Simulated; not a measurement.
# TaN (triplet): B2PLYP, RPA-PBE over vertical spin and charge gaps, def2-SVP

Aim: run TaN (triplet) with these functionals over vertical spin and charge gaps, and hold them against the top wave-function level at the same points.

Computed with an electronic-structure code, Gaussian basis. Level: def2-SVP, all electrons in the functionals, frozen cores in the correlation of double hybrids and RPA.

To be run: B2PLYP, RPA-PBE, at charge 0, triplet; charge 0, singlet; charge 0, quintet; charge 1, doublet; charge 1, quartet.

23 further runs of the same task are left out: 7 for a known fault of the program, 6 that didn't finish, 10 set aside as unsound or not needed. Runs told in other sessions of the task aren't counted.

### 1 The system

The geometry is a PBE0/def2-TZVP stationary point (not a proven minimum). No spin-orbit coupling is included. Elements past krypton take def2 core potentials.

2 atoms, charge 0, spin multiplicity 3.

Atoms are counted from 1 here; the program's logs count them from 0.

Bond lengths: Ta1–N2 1.681 Å.

No dispersion term is added.

The geometry shown and the zero of energy belong to the point charge 0, triplet. The yardstick, UCCSD(T), and other wave-function levels (R restricted, U unrestricted, valence and pair active spaces) come from earlier runs.

### 2 B2PLYP, charge 0, triplet

in.yaml

```yaml
crystal:
  periodic: [false, false, false]
  atoms:
    - {symbol: Ta, position_ang: [0.000000, 0.000000, 0.000000]}
    - {symbol: N, position_ang: [0.000000, 0.000000, 1.681000]}
basis:
  gaussian: {orbitals: def2-SVP}
magnetization: {spin_polarized: true, initial_magnetization: 2}
hamiltonian: {xc: {name: B2PLYP}}
correlation: {electrons: outside_noble_gas}
```

Command:

```console
$ dft run in.yaml --threads 1 --pin off --events-out ev --progress --plain --max-ram 2393MiB
```

Standard output:

```text
Functional definition: B2PLYP
  name "B2PLYP"
  cite "Grimme, J. Chem. Phys. 124, 034108 (2006) doi:10.1063/1.2148954"
  cite "Becke, Phys. Rev. A 38, 3098 (1988) doi:10.1103/PhysRevA.38.3098"
  cite "Lee, Yang & Parr, Phys. Rev. B 37, 785 (1988) doi:10.1103/PhysRevB.37.785"
  parameter a = 0.53
  parameter c = 0.27
  exchange = (1 - a)*b88_x + a*exact_x
  correlation = (1 - c)*lyp_c + c*(mp2_os + mp2_ss)
457 factors; integrals over basis functions are off by at most 9.6e-4 eV
mean field evaluation 1: about -3013.7766 eV, gradient 5.5e1 eV
mean field evaluation 2: about -3013.9050 eV, gradient 5.4e1 eV
mean field evaluation 4: about -3026.7055 eV, gradient 9.4e0 eV
mean field evaluation 8: about -3027.3118 eV, gradient 7.4e-1 eV
mean field evaluation 16: about -3027.3494 eV, gradient 2.2e-2 eV
mean field evaluation 32: about -2988.4330 eV, gradient 3.8e1 eV
mean field -3027.34937926 eV, -111.2530376767 hartree, gradient 2.6e-6 eV, S^2 2.053408; 0 other end points of the search recorded, 0 dependent functions left out
5 core orbitals not correlated: weight in the atoms' cores, before any rotation towards them, 0.983 or more for the frozen orbitals, at most 0.013 for the correlated occupied ones
reference -3027.34948957 eV, -111.2530417305 hartree; 6, 4 occupied and 35, 37 virtual orbitals, 457 factors
second order -11.29952772 eV of doubles, -0.00000000 eV of singles
Total energy: -3030.40036205 eV, -111.3651592263 hartree
```

Wall time 3.4 s (1 thread of Arm Neoverse V1, shared host).

From the report: ⟨S²⟩ of the determinant 2.053 (pure triplet: 2.00).

### 3 B2PLYP, charge 0, singlet

Edit in.yaml of step 2 so:

```diff
@@ -7,3 +7,3 @@
   gaussian: {orbitals: def2-SVP}
-magnetization: {spin_polarized: true, initial_magnetization: 2}
+magnetization: {spin_polarized: true, initial_magnetization: 0}
 hamiltonian: {xc: {name: B2PLYP}}
```

The command is unchanged.

Standard output:

```text
Functional definition: B2PLYP
  name "B2PLYP"
  cite "Grimme, J. Chem. Phys. 124, 034108 (2006) doi:10.1063/1.2148954"
  cite "Becke, Phys. Rev. A 38, 3098 (1988) doi:10.1103/PhysRevA.38.3098"
  cite "Lee, Yang & Parr, Phys. Rev. B 37, 785 (1988) doi:10.1103/PhysRevB.37.785"
  parameter a = 0.53
  parameter c = 0.27
  exchange = (1 - a)*b88_x + a*exact_x
  correlation = (1 - c)*lyp_c + c*(mp2_os + mp2_ss)
457 factors; integrals over basis functions are off by at most 9.6e-4 eV
mean field evaluation 1: about -3012.2182 eV, gradient 5.8e1 eV
mean field evaluation 2: about -3012.3497 eV, gradient 5.7e1 eV
mean field evaluation 4: about -3026.7515 eV, gradient 9.7e0 eV
mean field evaluation 8: about -3027.3596 eV, gradient 5.1e-1 eV
mean field evaluation 16: about -3027.3608 eV, gradient 9.8e-5 eV
mean field evaluation 32: about -3027.4697 eV, gradient 9.8e-2 eV
mean field evaluation 64: about -3027.4667 eV, gradient 3.1e-1 eV
mean field evaluation 96: about -2989.4968 eV, gradient 3.6e1 eV
mean field -3027.47017597 eV, -111.2574768740 hartree, gradient 1.7e-6 eV, S^2 0.557979; 10 other end points of the search recorded, 0 dependent functions left out
5 core orbitals not correlated: weight in the atoms' cores, before any rotation towards them, 0.985 or more for the frozen orbitals, at most 0.011 for the correlated occupied ones
reference -3027.47028619 eV, -111.2574809243 hartree; 5, 5 occupied and 36, 36 virtual orbitals, 457 factors
second order -12.05363721 eV of doubles, -0.00000000 eV of singles
Total energy: -3030.72476823 eV, -111.3770809335 hartree
```

Run time: 9.5 s. Hardware: 1 thread of Arm Neoverse V1, shared host.

From the report: ⟨S²⟩ of the determinant 0.558 (pure singlet: 0.00). The determinant of B2PLYP (⟨S²⟩ 0.56) is far from a pure spin state, so its energy mixes those of several spin states; that is harmless only where they are near-degenerate.

From charge 0, triplet: -31.3 kJ/mol.

### 4 B2PLYP, charge 0, quintet

Edit in.yaml of step 3 so:

```diff
@@ -7,3 +7,3 @@
   gaussian: {orbitals: def2-SVP}
-magnetization: {spin_polarized: true, initial_magnetization: 0}
+magnetization: {spin_polarized: true, initial_magnetization: 4}
 hamiltonian: {xc: {name: B2PLYP}}
```

Launched as before.

Standard output:

```text
Functional definition: B2PLYP
  name "B2PLYP"
  cite "Grimme, J. Chem. Phys. 124, 034108 (2006) doi:10.1063/1.2148954"
  cite "Becke, Phys. Rev. A 38, 3098 (1988) doi:10.1103/PhysRevA.38.3098"
  cite "Lee, Yang & Parr, Phys. Rev. B 37, 785 (1988) doi:10.1103/PhysRevB.37.785"
  parameter a = 0.53
  parameter c = 0.27
  exchange = (1 - a)*b88_x + a*exact_x
  correlation = (1 - c)*lyp_c + c*(mp2_os + mp2_ss)
457 factors; integrals over basis functions are off by at most 9.6e-4 eV
mean field evaluation 1: about -3021.9009 eV, gradient 2.7e1 eV
mean field evaluation 2: about -3022.0280 eV, gradient 2.7e1 eV
mean field evaluation 4: about -3025.1648 eV, gradient 5.4e0 eV
mean field evaluation 8: about -3025.3661 eV, gradient 6.9e-1 eV
mean field evaluation 16: about -3025.3887 eV, gradient 2.4e-3 eV
mean field evaluation 32: about -3025.3887 eV, gradient 9.5e-2 eV
mean field evaluation 64: about -3025.2440 eV, gradient 1.4e0 eV
mean field -3025.38874344 eV, -111.1809856392 hartree, gradient 7.0e-6 eV, S^2 6.010106; 6 other end points of the search recorded, 0 dependent functions left out
5 core orbitals not correlated: weight in the atoms' cores, before any rotation towards them, 0.981 or more for the frozen orbitals, at most 0.013 for the correlated occupied ones
reference -3025.38885523 eV, -111.1809897475 hartree; 7, 3 occupied and 34, 38 virtual orbitals, 457 factors
second order -8.21316721 eV of doubles, -0.00000000 eV of singles
Total energy: -3027.60641038 eV, -111.2624833960 hartree
```

Wall time 8 s (1 thread of Arm Neoverse V1, shared host).

From the report: ⟨S²⟩ of the determinant 6.010 (pure quintet: 6.00).

From charge 0, triplet: +269.6 kJ/mol.

### 5 B2PLYP, charge 1, doublet

Edit in.yaml of step 4 so:

```diff
@@ -7,3 +7,4 @@
   gaussian: {orbitals: def2-SVP}
-magnetization: {spin_polarized: true, initial_magnetization: 4}
+total_charge: 1
+magnetization: {spin_polarized: true, initial_magnetization: 1}
 hamiltonian: {xc: {name: B2PLYP}}
```

Launched as before.

Standard output:

```text
Functional definition: B2PLYP
  name "B2PLYP"
  cite "Grimme, J. Chem. Phys. 124, 034108 (2006) doi:10.1063/1.2148954"
  cite "Becke, Phys. Rev. A 38, 3098 (1988) doi:10.1103/PhysRevA.38.3098"
  cite "Lee, Yang & Parr, Phys. Rev. B 37, 785 (1988) doi:10.1103/PhysRevB.37.785"
  parameter a = 0.53
  parameter c = 0.27
  exchange = (1 - a)*b88_x + a*exact_x
  correlation = (1 - c)*lyp_c + c*(mp2_os + mp2_ss)
457 factors; integrals over basis functions are off by at most 9.6e-4 eV
mean field evaluation 1: about -2984.2617 eV, gradient 8.6e1 eV
mean field evaluation 2: about -2984.4781 eV, gradient 8.6e1 eV
mean field evaluation 4: about -3014.0274 eV, gradient 3.1e1 eV
mean field evaluation 8: about -3019.3919 eV, gradient 7.3e-1 eV
mean field evaluation 16: about -3019.4743 eV, gradient 6.5e-2 eV
mean field evaluation 32: about -3019.4749 eV, gradient 2.1e-3 eV
mean field evaluation 64: about -3019.4781 eV, gradient 1.7e-2 eV
mean field evaluation 96: about -2985.0642 eV, gradient 2.9e1 eV
mean field evaluation 128: about -2993.4704 eV, gradient 1.2e1 eV
mean field evaluation 160: about -3019.4091 eV, gradient 1.9e0 eV
mean field -3019.50616507 eV, -110.9648048716 hartree, gradient 1.9e-6 eV, S^2 0.828369; 12 other end points of the search recorded, 0 dependent functions left out
5 core orbitals not correlated: weight in the atoms' cores, before any rotation towards them, 0.984 or more for the frozen orbitals, at most 0.012 for the correlated occupied ones
reference -3019.50629225 eV, -110.9648095453 hartree; 5, 4 occupied and 36, 37 virtual orbitals, 457 factors
second order -11.38693731 eV of doubles, -0.00000000 eV of singles
Total energy: -3022.58076532 eV, -111.0777943468 hartree
```

It took 20 s on 1 thread of Arm Neoverse V1, shared host.

From the report: ⟨S²⟩ of the determinant 0.828 (pure doublet: 0.75).

From charge 0, triplet: +754.5 kJ/mol.

### 6 B2PLYP, charge 1, quartet

Edit in.yaml of step 5 so:

```diff
@@ -8,3 +8,3 @@
 total_charge: 1
-magnetization: {spin_polarized: true, initial_magnetization: 1}
+magnetization: {spin_polarized: true, initial_magnetization: 3}
 hamiltonian: {xc: {name: B2PLYP}}
```

Launched as before.

Standard output:

```text
Functional definition: B2PLYP
  name "B2PLYP"
  cite "Grimme, J. Chem. Phys. 124, 034108 (2006) doi:10.1063/1.2148954"
  cite "Becke, Phys. Rev. A 38, 3098 (1988) doi:10.1103/PhysRevA.38.3098"
  cite "Lee, Yang & Parr, Phys. Rev. B 37, 785 (1988) doi:10.1103/PhysRevB.37.785"
  parameter a = 0.53
  parameter c = 0.27
  exchange = (1 - a)*b88_x + a*exact_x
  correlation = (1 - c)*lyp_c + c*(mp2_os + mp2_ss)
457 factors; integrals over basis functions are off by at most 9.6e-4 eV
mean field evaluation 1: about -3004.3087 eV, gradient 5.5e1 eV
mean field evaluation 2: about -3004.5017 eV, gradient 5.5e1 eV
mean field evaluation 4: about -3018.3052 eV, gradient 7.2e0 eV
mean field evaluation 8: about -3018.6717 eV, gradient 5.8e-1 eV
mean field evaluation 16: about -3018.6772 eV, gradient 5.9e-3 eV
mean field evaluation 32: about -3018.6565 eV, gradient 1.7e0 eV
mean field evaluation 64: about -2987.7681 eV, gradient 2.9e1 eV
mean field -3018.67720846 eV, -110.9343412781 hartree, gradient 1.6e-6 eV, S^2 3.755270; 6 other end points of the search recorded, 0 dependent functions left out
5 core orbitals not correlated: weight in the atoms' cores, before any rotation towards them, 0.983 or more for the frozen orbitals, at most 0.011 for the correlated occupied ones
reference -3018.67732304 eV, -110.9343454889 hartree; 6, 3 occupied and 35, 38 virtual orbitals, 457 factors
second order -8.37205910 eV of doubles, -0.00000000 eV of singles
Total energy: -3020.93777900 eV, -111.0174157131 hartree
```

Wall time 5.5 s (1 thread of Arm Neoverse V1, shared host).

From the report: ⟨S²⟩ of the determinant 3.755 (pure quartet: 3.75).

From charge 0, triplet: +913.0 kJ/mol.

(Part 1 of 2 ends here.)
